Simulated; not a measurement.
# HfHF3: one candidate of a structure search, part 4 of 4

The task: take a trial cell of HfHF3 to zero force and stress.

DFT PBE, scalar-relativistic, plane waves, PAW. Earlier steps stand in the parts before.

## 5. Relaxation on the finer mesh

The end of the coarse run is made exact in the group found at a tolerance of 0.06 Å and reduced to its primitive cell.

The input, input.yaml:

```yaml
crystal:
  lattice:
    - [4.3091255946, 0.0, 0.0]
    - [0.0, 4.3091255946, 0.0]
    - [0.0, 0.0, 3.0689804678]
  atoms:
    - { symbol: Hf, position: [0.5, 0.5, 0.8354970443] }
    - { symbol: H, position: [0.0, 0.0, 0.0566430735] }
    - { symbol: F, position: [0.0, 0.0, 0.3627607789] }
    - { symbol: F, position: [0.5, 0.0, 0.8445500116] }
    - { symbol: F, position: [0.0, 0.5, 0.8445500116] }
basis:
  ecutwfc: 420
kpoints:
  mp_grid: { grid: [10, 10, 12] }
hamiltonian:
  xc: pbe
scf:
  occupations: { method: gaussian, width: 0.1 }
output:
  forces: true
  stress: true
  eigenvalues: true
  write_density: true
  write_potential: true
  elf: true
  volumetric_format: npy
relax:
  adjacent_minimum: "off"
  f_tol: 0.01
  max_steps: 80
  cell: { stress_tol: 0.05 }
```

Run with:

```
> dft run input.yaml --threads 1 --pin off --max-ram 2560MiB --backend cpu --events-out ev --progress --plain --runs-dir out
```

The log of the run:

```text
Warning: RAYON_NUM_THREADS=1 ignored (pool sized by the plan → 1); use --threads N
Engine: dft, aarch64-unknown-linux-gnu
Pseudopotentials: kind: paw
Pseudopotential: Hf, paw, valence charge 26, recommended cutoff 420 eV (normal), Hf.paw
Pseudopotential: H, paw, valence charge 1, recommended cutoff 420 eV (normal), H.paw
Pseudopotential: F, paw, valence charge 7, recommended cutoff 420 eV (normal), F.paw
Functional definition: PBE
  parameter kappa = 0.804
  parameter beta = 0.06672455060314922
  exchange = pbe_x(kappa = kappa, mu = beta*pi^2/3)
  correlation = pbe_c(beta = beta)
Crystal: 5 atoms, lattice volume = 56.987 Å³
Basis set: ecut = 420 eV, 1107 PW (Γ), exchange–correlation on 60×60×48 points (8 copies of the dense FFT grid, shifted against one another)
Bands: 29, of which v1, the nominal top of the filled ones, is band 24 counted from 1 (23 counted from 0)
Symmetry: 8 space group operations
Space group: P4mm (ITA 99), of the structure as read, at distance tolerance 3.8e-5 Å
k-points: 147 of 1200 (time reversal used)
Non-local potential: Hf, projectors of the file, l = 0: 3, l = 1: 2, l = 2: 2, l = 3: 3
Non-local potential: H, projectors of the file, l = 0: 2, l = 1: 1
Non-local potential: F, projectors of the file, l = 0: 2, l = 1: 2, l = 2: 1
PAW form: soft (Blöchl's): semilocal exchange-correlation on the pseudo side does not see the compensation charge
PAW one-centre angular grid: Hf, 590 points (default); XC on 64 Gauss nodes
PAW one-centre angular grid: H, 110 points (default); XC on 64 Gauss nodes
PAW one-centre angular grid: F, 110 points (default); XC on 64 Gauss nodes
Initial density: superposition of atomic densities (neutral atoms: chi_scale 0, normalization atom), corrected by the library's trained network
Initial wavefunctions: pseudopotential atomic-orbital guess
Functional: x = pbe(κ = 0.804, μ = 0.2195149727645171), c = pbe(β = 0.06672455060314922)
SCF iter   1: F=—  HF=-18164.435560 eV  |F-HF|=—  |Δ(HF+E_count)|=         —  Δρ=1.62e-2  dr2=2.66e-1  ethr=1.77e-3  ⟨swp⟩=5.2  Hψ=15145  notcnv=0
preconditioner: auto → Kerker (q_TF=auto, 2.651 Å⁻¹)  [metal: Δε(μ)=0.052 eV  Ē_g=17.592 eV  σ=0.100 eV  W_gap=0.28  n_scr=18 (ndim 8)  ℏωp=33.4 eV  f_vac=0.003  D(μ)=1.34/eV (n_scr^D=6)]
SCF iter   2: F=—  HF=-18164.380712 eV  |F-HF|=—  |Δ(HF+E_count)|=   5.48e-2  Δρ=8.85e-3  dr2=1.06e-1  ethr=5.53e-4  ⟨swp⟩=2.0  Hψ=6017  notcnv=0  defer=81
SCF iter   3: F=—  HF=-18164.347721 eV  |F-HF|=—  |Δ(HF+E_count)|=   3.30e-2  Δρ=5.32e-3  dr2=4.09e-2  ethr=2.22e-4  ⟨swp⟩=2.0  Hψ=6995  notcnv=0  defer=81
SCF iter   4: F=—  HF=-18164.332939 eV  |F-HF|=—  |Δ(HF+E_count)|=   1.48e-2  Δρ=2.57e-3  dr2=6.83e-3  ethr=8.51e-5  ⟨swp⟩=2.0  Hψ=8931  notcnv=0  defer=81
SCF iter   5: F=—  HF=-18164.330786 eV  |F-HF|=—  |Δ(HF+E_count)|=   2.15e-3  Δρ=1.49e-3  dr2=2.25e-3  ethr=1.42e-5  ⟨swp⟩=2.0  Hψ=6754  notcnv=0  defer=80
SCF iter   6: F=—  HF=-18164.330205 eV  |F-HF|=—  |Δ(HF+E_count)|=   5.80e-4  Δρ=6.20e-4  dr2=2.76e-4  ethr=4.68e-6  ⟨swp⟩=2.0  Hψ=6691  notcnv=0  defer=80
SCF iter   7: F=—  HF=-18164.330200 eV  |F-HF|=—  |Δ(HF+E_count)|=   4.80e-6  Δρ=3.73e-4  dr2=9.13e-5  ethr=5.75e-7  ⟨swp⟩=2.0  Hψ=7603  notcnv=0  defer=80
SCF iter   8: F=—  HF=-18164.329808 eV  |F-HF|=—  |Δ(HF+E_count)|=   3.92e-4  Δρ=1.87e-4  dr2=1.37e-5  ethr=1.90e-7  ⟨swp⟩=2.0  Hψ=7219  notcnv=0  defer=80
SCF iter   9: F=—  HF=-18164.329808 eV  |F-HF|=—  |Δ(HF+E_count)|=   1.07e-7  Δρ=3.91e-5  dr2=1.01e-6  ethr=2.86e-8  ⟨swp⟩=2.0  Hψ=7259  notcnv=0  defer=80
SCF iter  10: F=—  HF=-18164.329808 eV  |F-HF|=—  |Δ(HF+E_count)|=   3.24e-7  Δρ=1.41e-5  dr2=1.03e-7  ethr=2.10e-9  ⟨swp⟩=2.0  Hψ=7723  notcnv=0  defer=80
SCF iter  11: F=-18164.329808 eV  HF=-18164.329808 eV  |F-HF|=2.35e-8  |Δ(HF+E_count)|=   6.96e-8  Δρ=1.00e-5  dr2=3.90e-8  ethr=2.08e-10  ⟨swp⟩=10.8  Hψ=28481  notcnv=0
SCF 1 converged in 11 iterations: F = -18164.329808 eV  dr2 = 3.90e-8
relax step   1: F+E_penalty+E_count = -18164.32980829 eV  Δ(F+E_penalty+E_count) = +0.000e0 eV  max|allowed force component| = 3.206e-2 eV/Å  Δτ_max = 0.0000 Å  P = +0.935 GPa  Ω = 56.987 Å³  (11 SCF iters, dr2 threshold 1.00e-7 eV, accepted)
Crystal: 5 atoms, lattice volume = 59.442 Å³
Basis set: ecut = 420 eV, 1131 PW (Γ), exchange–correlation on 60×60×48 points (8 copies of the dense FFT grid, shifted against one another)
Initial density: handed on by an earlier stage of this run
Initial wavefunctions: those handed on with the density
iter 1 solved again at ethr=1.61e-4 eV; its pass at ethr=3.10e-3 eV (dr2=7.74e-2 eV) is discarded
SCF iter   1: F=—  HF=-18164.352591 eV  |F-HF|=—  |Δ(HF+E_count)|=         —  Δρ=9.76e-3  dr2=7.79e-2  ethr=1.61e-4  ⟨swp⟩=1.9  Hψ=21294  notcnv=0
preconditioner: auto → LDOS  [metal: Δε(μ)=0.021 eV  Ē_g=17.706 eV  σ=0.100 eV  W_gap=0.12  n_scr=18 (ndim 8)  ℏωp=32.7 eV  f_vac=0.043  D(μ)=1.68/eV (n_scr^D=10)  β→1.0]
SCF iter   2: F=—  HF=-18164.325393 eV  |F-HF|=—  |Δ(HF+E_count)|=   2.72e-2  Δρ=5.38e-3  dr2=9.94e-3  ethr=1.61e-4  ⟨swp⟩=2.5  Hψ=8556  notcnv=0
SCF iter   3: F=—  HF=-18164.326170 eV  |F-HF|=—  |Δ(HF+E_count)|=   7.77e-4  Δρ=3.84e-3  dr2=5.37e-3  ethr=2.07e-5  ⟨swp⟩=2.0  Hψ=9462  notcnv=0  defer=65
SCF iter   4: F=—  HF=-18164.324894 eV  |F-HF|=—  |Δ(HF+E_count)|=   1.28e-3  Δρ=6.05e-4  dr2=1.90e-4  ethr=1.12e-5  ⟨swp⟩=2.0  Hψ=7083  notcnv=0  defer=65
SCF iter   5: F=—  HF=-18164.324547 eV  |F-HF|=—  |Δ(HF+E_count)|=   3.46e-4  Δρ=3.75e-4  dr2=5.16e-5  ethr=3.96e-7  ⟨swp⟩=2.2  Hψ=7782  notcnv=0  defer=65
SCF iter   6: F=—  HF=-18164.324541 eV  |F-HF|=—  |Δ(HF+E_count)|=   6.98e-6  Δρ=7.39e-5  dr2=1.90e-6  ethr=1.07e-7  ⟨swp⟩=2.0  Hψ=7284  notcnv=0  defer=65
SCF iter   7: F=-18164.324543 eV  HF=-18164.324543 eV  |F-HF|=8.45e-9  |Δ(HF+E_count)|=   2.03e-6  Δρ=2.62e-5  dr2=2.77e-7  ethr=1.04e-9  ⟨swp⟩=12.7  Hψ=40514  notcnv=0
SCF 2 converged in 7 iterations: F = -18164.324543 eV  dr2 = 2.77e-7
relax step   2: F+E_penalty+E_count = -18164.32454255 eV  Δ(F+E_penalty+E_count) = +5.266e-3 eV  max|allowed force component| = 2.020e-2 eV/Å  Δτ_max = 0.0365 Å  P = -1.496 GPa  Ω = 59.442 Å³  energy of the carried Pulay correction = -1.103e-2 eV  (7 SCF iters, dr2 threshold 5.00e-7 eV, accepted)
Crystal: 5 atoms, lattice volume = 58.221 Å³
iter 1 solved again at ethr=3.41e-5 eV; its pass at ethr=3.10e-3 eV (dr2=1.64e-2 eV) is discarded
SCF iter   1: F=—  HF=-18164.345739 eV  |F-HF|=—  |Δ(HF+E_count)|=         —  Δρ=4.20e-3  dr2=1.61e-2  ethr=3.41e-5  ⟨swp⟩=1.2  Hψ=20494  notcnv=0
preconditioner: auto → LDOS  [metal: Δε(μ)=0.062 eV  Ē_g=17.673 eV  σ=0.100 eV  W_gap=0.34  n_scr=18 (ndim 8)  ℏωp=33.0 eV  f_vac=0.019  D(μ)=1.42/eV (n_scr^D=10)  β→1.0]
SCF iter   2: F=—  HF=-18164.339598 eV  |F-HF|=—  |Δ(HF+E_count)|=   6.14e-3  Δρ=2.56e-3  dr2=1.89e-3  ethr=3.35e-5  ⟨swp⟩=2.2  Hψ=7419  notcnv=0
SCF iter   3: F=—  HF=-18164.340058 eV  |F-HF|=—  |Δ(HF+E_count)|=   4.60e-4  Δρ=2.09e-3  dr2=1.52e-3  ethr=3.94e-6  ⟨swp⟩=2.0  Hψ=8414  notcnv=0
SCF iter   4: F=—  HF=-18164.339560 eV  |F-HF|=—  |Δ(HF+E_count)|=   4.98e-4  Δρ=3.26e-4  dr2=3.40e-5  ethr=3.16e-6  ⟨swp⟩=2.0  Hψ=7124  notcnv=0
SCF iter   5: F=—  HF=-18164.339169 eV  |F-HF|=—  |Δ(HF+E_count)|=   3.91e-4  Δρ=1.30e-4  dr2=6.33e-6  ethr=7.08e-8  ⟨swp⟩=2.2  Hψ=7773  notcnv=0
SCF iter   6: F=-18164.339168 eV  HF=-18164.339167 eV  |F-HF|=3.08e-7  |Δ(HF+E_count)|=   1.83e-6  Δρ=2.88e-5  dr2=1.86e-7  ethr=1.04e-9  ⟨swp⟩=9.5  Hψ=35739  notcnv=0
SCF 3 converged in 6 iterations: F = -18164.339168 eV  dr2 = 1.86e-7
relax step   3: F+E_penalty+E_count = -18164.33916774 eV  Δ(F+E_penalty+E_count) = -1.463e-2 eV  max|allowed force component| = 3.988e-2 eV/Å  Δτ_max = 0.0096 Å  P = -0.075 GPa  Ω = 58.221 Å³  energy of the carried Pulay correction = -5.601e-3 eV  (6 SCF iters, dr2 threshold 5.00e-7 eV, accepted)
[... from here on, the SCF cycles and remarks between the steps are left out ...]
relax step   4: F+E_penalty+E_count = -18164.33970279 eV  Δ(F+E_penalty+E_count) = -5.350e-4 eV  max|allowed force component| = 3.003e-2 eV/Å  Δτ_max = 0.0015 Å  P = +0.008 GPa  Ω = 58.127 Å³  energy of the carried Pulay correction = -5.183e-3 eV  (5 SCF iters, dr2 threshold 2.70e-7 eV, accepted)
relax step   5: F+E_penalty+E_count = -18164.33964956 eV  Δ(F+E_penalty+E_count) = +5.323e-5 eV  max|allowed force component| = 5.113e-2 eV/Å  Δτ_max = 0.0015 Å  P = +0.059 GPa  Ω = 58.137 Å³  energy of the carried Pulay correction = -5.225e-3 eV  (4 SCF iters, dr2 threshold 5.64e-8 eV, rejected (line search))
relax step   6: F+E_penalty+E_count = -18164.33966909 eV  Δ(F+E_penalty+E_count) = +3.370e-5 eV  max|allowed force component| = 2.033e-3 eV/Å  Δτ_max = 0.0007 Å  P = +0.010 GPa  Ω = 58.138 Å³  energy of the carried Pulay correction = -5.229e-3 eV  (7 SCF iters, accepted)
relax step   7: F+E_penalty+E_count = -18164.34649243 eV  Δ(F+E_penalty+E_count) = -6.823e-3 eV  max|allowed force component| = 1.659e-3 eV/Å  Δτ_max = 0.0000 Å  P = +0.227 GPa  Ω = 58.138 Å³  stress off target by 4.41e-1 GPa  SCF on the basis re-selected at this cell (its energy is not comparable with the rows above)  (8 SCF iters)
relax step   8: F+E_penalty+E_count = -18164.34595180 eV  Δ(F+E_penalty+E_count) = +5.406e-4 eV  max|allowed force component| = 1.942e-3 eV/Å  Δτ_max = 0.0035 Å  P = +0.036 GPa  Ω = 58.344 Å³  energy of the carried Pulay correction = -8.678e-4 eV  (5 SCF iters, dr2 threshold 4.86e-7 eV, accepted)
relax step   9: F+E_penalty+E_count = -18164.34580531 eV  Δ(F+E_penalty+E_count) = +1.465e-4 eV  max|allowed force component| = 6.828e-4 eV/Å  Δτ_max = 0.0008 Å  P = +0.003 GPa  Ω = 58.380 Å³  energy of the carried Pulay correction = -1.024e-3 eV  (6 SCF iters, dr2 threshold 9.43e-9 eV, accepted)
relax step  10: F+E_penalty+E_count = -18164.34682546 eV  Δ(F+E_penalty+E_count) = -1.020e-3 eV  max|allowed force component| = 7.354e-4 eV/Å  Δτ_max = 0.0000 Å  P = +0.016 GPa  Ω = 58.380 Å³  stress off target by 5.03e-2 GPa  SCF on the basis re-selected at this cell (its energy is not comparable with the rows above)  (6 SCF iters)
relax step  11: F+E_penalty+E_count = -18164.34672630 eV  Δ(F+E_penalty+E_count) = +9.916e-5 eV  max|allowed force component| = 4.849e-4 eV/Å  Δτ_max = 0.0006 Å  P = -0.001 GPa  Ω = 58.405 Å³  energy of the carried Pulay correction = -1.039e-4 eV  (6 SCF iters, dr2 threshold 6.32e-9 eV, accepted)
iter 1 solved again at ethr=1.56e-7 eV; its pass at ethr=3.10e-3 eV (dr2=7.51e-5 eV) is discarded
SCF iter   1: F=—  HF=-18164.347236 eV  |F-HF|=—  |Δ(HF+E_count)|=         —  Δρ=2.97e-5  dr2=1.68e-7  ethr=1.56e-7  ⟨swp⟩=3.6  Hψ=25580  notcnv=0
preconditioner: auto → LDOS  [metal: Δε(μ)=0.048 eV  Ē_g=17.691 eV  σ=0.100 eV  W_gap=0.26  n_scr=18 (ndim 8)  ℏωp=33.0 eV  f_vac=0.025  D(μ)=1.46/eV (n_scr^D=10)  β→1.0]
SCF iter   2: F=—  HF=-18164.346827 eV  |F-HF|=—  |Δ(HF+E_count)|=   4.09e-4  Δρ=4.05e-5  dr2=4.42e-7  ethr=3.49e-10  ⟨swp⟩=3.6  Hψ=11152  notcnv=0
SCF iter   3: F=—  HF=-18164.346827 eV  |F-HF|=—  |Δ(HF+E_count)|=   8.07e-8  Δρ=1.56e-5  dr2=3.85e-8  ethr=3.49e-10  ⟨swp⟩=2.0  Hψ=7809  notcnv=0
SCF iter   4: F=—  HF=-18164.346827 eV  |F-HF|=—  |Δ(HF+E_count)|=   2.28e-8  Δρ=1.10e-5  dr2=2.29e-8  ethr=8.02e-11  ⟨swp⟩=2.0  Hψ=5292  notcnv=0
SCF iter   5: F=—  HF=-18164.346827 eV  |F-HF|=—  |Δ(HF+E_count)|=   9.80e-9  Δρ=5.72e-6  dr2=6.73e-9  ethr=4.76e-11  ⟨swp⟩=2.4  Hψ=6499  notcnv=0
SCF iter   6: F=—  HF=-18164.346827 eV  |F-HF|=—  |Δ(HF+E_count)|=   2.91e-9  Δρ=9.46e-7  dr2=1.70e-10  ethr=1.40e-11  ⟨swp⟩=2.0  Hψ=7082  notcnv=0
SCF iter   7: F=-18164.346827 eV  HF=-18164.346827 eV  |F-HF|=3.64e-12  |Δ(HF+E_count)|=  7.64e-11  Δρ=1.04e-7  dr2=3.14e-12  ethr=1.00e-12  ⟨swp⟩=6.3  Hψ=20315  notcnv=0
SCF 12 converged in 7 iterations: F = -18164.346827 eV  dr2 = 3.14e-12
relax step  12: F+E_penalty+E_count = -18164.34682705 eV  Δ(F+E_penalty+E_count) = -1.008e-4 eV  max|allowed force component| = 4.729e-4 eV/Å  Δτ_max = 0.0000 Å  P = -0.001 GPa  Ω = 58.405 Å³  stress off target by 3.31e-3 GPa  SCF on the basis re-selected at this cell (its energy is not comparable with the rows above)  (7 SCF iters)
basis re-selected at this cell: Δ(F+E_penalty+E_count) = -1.008e-4 eV, ΔP = +0.001 GPa vs the last step (what re-selecting the basis moved, of the pressure what is left beyond the Pulay correction that the steps carried, after the strain that the cell walked since its last selection, with what the two solves' SCF thresholds leave and, on support functions, any second-order correction that the steps lacked; it is no measure of the basis error at this ecutwfc). This SCF's stress stands 3.31e-3 GPa from its target on what of the cell is left free (relax.cell.stress_tol is 5.00e-2 GPa) and its largest allowed force component is 4.73e-4 eV/Å (relax.f_tol is 1.00e-2 eV/Å): within both
SCF converged after 7 iterations
Free energy (F): -18164.346827 eV
Harris-Foulkes:  -18164.346827 eV  (|F-HF|=3.64e-12)
Internal energy: -18164.339525 eV  (E = F + TS)
E sigma→0 (E₀):  -18164.343176 eV
Entropy (-TS):   -0.007302 eV (-1.460 meV/atom)
Fermi energy:    11.583537 eV
--- Per-component energies (eV) ---
  E_band       = -281.533858
  E_kinetic    = 1052.352193
  E_local      = -7990.699902  (includes V_loc(G=0)·N_el)
  E_nonlocal   = -1022.513361
  E_hartree    = 3516.034691
  E_xc         = -545.348658
  E_vxc        = -580.580347  (∫ρ·V_xc dr)
  E_paw        = -7528.223741  (= ΣΔE_a)
  E_vpaw       = 1227.833172  (= ΣTr[D̂ρ^β])
  E_aug_tail   = 0.005008  (compensation charges beyond the density's cutoff)
  E_ewald      = -5645.945755
  E_smearing   = -0.007302  (= −TS)
  E_closure    = 0.000000  (closes the sum)
  Σ components = -18164.346827   (vs F -18164.346827, Δ=0.00e0)
--- Forces (eV/Å), atoms counted from 1 ---
  atom   1  Hf     0.00000000     0.00000000     0.00047431
  atom   2  H      0.00000000     0.00000000     0.00030493
  atom   3  F      0.00000000     0.00000000    -0.00028322
  atom   4  F     -0.00000000     0.00000000    -0.00024436
  atom   5  F      0.00000000     0.00000000    -0.00024436
  max |Σ_I F_I| component: 7.30e-6 eV/Å
--- Stress (GPa, compression-positive) ---
       -0.002946       0.000000       0.000000
        0.000000      -0.002946       0.000000
        0.000000       0.000000       0.003311
  P = ⅓ Tr σ = -0.0009 GPa (-0.009 kbar)
--- Band table (eV; the first three rows and the last of 147) ---
  k-point 0: bands = ["-52.5262", "-21.4248", "-21.4248", "-20.5680", "-16.4224", "-15.1027", "-15.0635", "-2.5905", "-2.5905", "-2.4362", "-2.4349", "-2.3958", "-2.3958", "-2.3256", "0.7334", "2.5636", "2.5636", "3.5797", "3.5797", "4.4204", "4.4842", "5.1257", "5.1257", "8.0653", "11.6164", "12.5277", "13.6901", "13.6901", "14.1133"]
  k-point 1: bands = ["-52.5249", "-21.4222", "-21.4222", "-20.5953", "-16.4055", "-15.0981", "-15.0688", "-2.5904", "-2.5904", "-2.4369", "-2.4354", "-2.3941", "-2.3941", "-2.3290", "0.6588", "2.5985", "2.5985", "3.5880", "3.5880", "4.3243", "4.4347", "5.0866", "5.0866", "8.3472", "11.6497", "12.6764", "13.3850", "13.3850", "14.1450"]
  k-point 2: bands = ["-52.5215", "-21.4151", "-21.4151", "-20.6691", "-16.3580", "-15.0855", "-15.0845", "-2.5900", "-2.5900", "-2.4390", "-2.4368", "-2.3896", "-2.3896", "-2.3380", "0.4605", "2.6995", "2.6995", "3.6131", "3.6131", "4.0911", "4.3009", "4.9732", "4.9732", "9.1397", "11.7427", "12.7079", "12.7079", "13.0744", "14.2293"]
  k-point 146: bands = ["-52.5062", "-21.6008", "-21.6008", "-20.9554", "-16.1260", "-14.5193", "-14.5193", "-2.5289", "-2.5289", "-2.4428", "-2.4320", "-2.3627", "-2.3429", "-2.3429", "-0.8364", "1.5156", "1.7386", "2.5160", "2.5160", "3.6082", "4.4164", "4.9504", "4.9504", "12.0539", "12.0539", "13.9411", "13.9667", "17.0787", "17.8629"]
--- Relaxed structure (9 steps of the walk, 8 accepted, 3 SCFs on fresh bases) ---
  F+E_penalty+E_count = -18164.34682705 eV   max|allowed force component| = 4.729e-4 eV/Å   (the final SCF, on the basis selected at the relaxed cell)
  cell:  # Å, volume = 58.4054 Å³
    - [4.296761135872763, 0.0, 3.148654565293583e-32]
    - [0.0, 4.296761135872763, 0.0]
    - [2.2424872862477564e-32, 0.0, 3.163520955418509]
  atoms:
    - { symbol: Hf, position: [0.5, 0.5, 0.8295201196680471] }
    - { symbol: H, position: [8.156694603915282e-35, 0.0, 0.06719971154189015] }
    - { symbol: F, position: [4.949884533608862e-34, 0.0, 0.3637585317128001] }
    - { symbol: F, position: [0.5, 0.0, 0.8417612784886311] }
    - { symbol: F, position: [-3.905157211052595e-34, 0.5, 0.8417612784886311] }
```

Run time: 6.4 min. Hardware: 1 thread of Arm Neoverse V1, shared host; peak memory 0.52 GiB.

Relaxation path:

```
step  energy from step 1 (eV/cell)  largest force component (eV/Å)  pressure (GPa)  volume (Å³)
   1                        0.0000                          0.0321            0.93        56.99
   2                        0.0053                          0.0202           -1.50        59.44
   3                       -0.0094                          0.0399           -0.07        58.22
   4                       -0.0099                          0.0300            0.01        58.13
   5                       -0.0098                          0.0511            0.06        58.14
   6                       -0.0099                          0.0020            0.01        58.14
   7                       -0.0167                          0.0017            0.23        58.14
   8                       -0.0161                          0.0019            0.04        58.34
   9                       -0.0160                          0.0007            0.00        58.38
  10                       -0.0170                          0.0007            0.02        58.38
  11                       -0.0169                          0.0005            0.00        58.41
  12                       -0.0170                          0.0005            0.00        58.41
```

Step 1 is the start. Steps 7, 10, 12 each repeat the geometry before them on a plane-wave basis chosen anew, so the energy can jump there without any move. Step 5 was tried and not accepted. The walk judges its steps with a correction for the finite basis (Pulay term) that this column leaves out, so accepted steps can climb here and lower ones be refused.

|  | before | after | change |
| --- | --- | --- | --- |
| a (Å) | 4.309 | 4.297 | -0.3 % |
| b (Å) | 4.309 | 4.297 | -0.3 % |
| c (Å) | 3.069 | 3.164 | +3.1 % |
| volume (Å³/atom) | 11.40 | 11.68 | +2.5 % |
| shortest distance (Å) | 0.939 | 0.938 | -0.1 % |
| space group (0.01 Å) | P4mm | P4mm | same |

Forces and stress were held to the start's 8 operations: a distortion of lower symmetry was not tested.

Density in a lattice plane of the grid's cell (edges 4.30 and 3.16 Å, at 0.000 of the third edge), which holds H and F.

Values in e/Å³, 8 rows by 12 columns:
```
 0.10  0.07  0.06  0.18  1.16  6.77 13.34  6.77  1.16  0.18  0.06  0.07
 0.07  0.06  0.05  0.15  0.85  4.49  9.24  4.49  0.85  0.15  0.05  0.06
 0.48  0.33  0.14  0.10  0.25  0.74  1.21  0.74  0.25  0.10  0.14  0.33
 4.73  2.48  0.57  0.12  0.07  0.11  0.15  0.11  0.07  0.12  0.57  2.48
14.05  7.43  1.22  0.17  0.04  0.03  0.03  0.03  0.04  0.17  1.22  7.43
 6.62  3.47  0.73  0.13  0.05  0.05  0.06  0.05  0.05  0.13  0.73  3.47
 2.30  1.07  0.27  0.09  0.12  0.27  0.38  0.27  0.12  0.09  0.27  1.07
 0.83  0.36  0.12  0.12  0.48  1.85  3.60  1.85  0.48  0.12  0.12  0.36
```
Columns run along the first of these edges and rows up along the second, over one cell in 12 and 8 even steps from the bottom left corner. Atoms in the plane (fractional): H at (0.00, 0.07), F at (0.00, 0.36), F at (0.50, 0.84).

ELF in the same plane.

Ten even steps from '0' (0.01) to '9' (0.96):
```
763100257887678875200136
100000367875457876300000
000000257876567875200000
111000146888788864100011
554210014678887641001245
777641001356665310014677
888873100012321000137888
678885200000000000258887
457886300000000000368875
567775200000000000257776
777753100011111000135777
998631001245554210013689
998520013577777531002589
997310136788888763101379
```
Columns run along the first of these edges and rows up along the second, over one cell in 24 and 14 even steps from the bottom left corner. Atoms in the plane (fractional): H at (0.00, 0.07), F at (0.00, 0.36), F at (0.50, 0.84).

Both are smooth fields of the valence electrons: close to the nuclei they are not physical.

Outside the cores ELF peaks at 0.97 at H; 0.85 beside F, off the lines to its neighbours, 0.6 Å from F; 0.82 in the shell around F, 0.5 Å from F.

## 6. Outcome

What follows sums up all 4 parts. Changes of volume or cell count from the first structure of part 1.

| quantity | value |
| --- | --- |
| symmetry at the end (tolerance 0.05 Å) | space group P4mm (No. 99) |
| conventional cell | a = 4.297 Å, b = 4.297 Å, c = 3.164 Å, α = 90.00°, β = 90.00°, γ = 90.00° |
| volume | 11.68 Å³/atom |
| energy over the elements (uncorrected; H, N, O, F and Cl as molecules) | -2.07 eV/atom |
| gap on the mesh | none (metal) |

In words: The space group P4mm (No. 99) is kept, and the volume per atom shrinks by 6.1 % from the first guess. A negative formation energy is needed for stability but isn't enough; other structures and compounds were not set against it here. No finished test with a distortion of lower symmetry is shown, so the end may be a saddle point. The runs treat Hf without spin-orbit coupling.
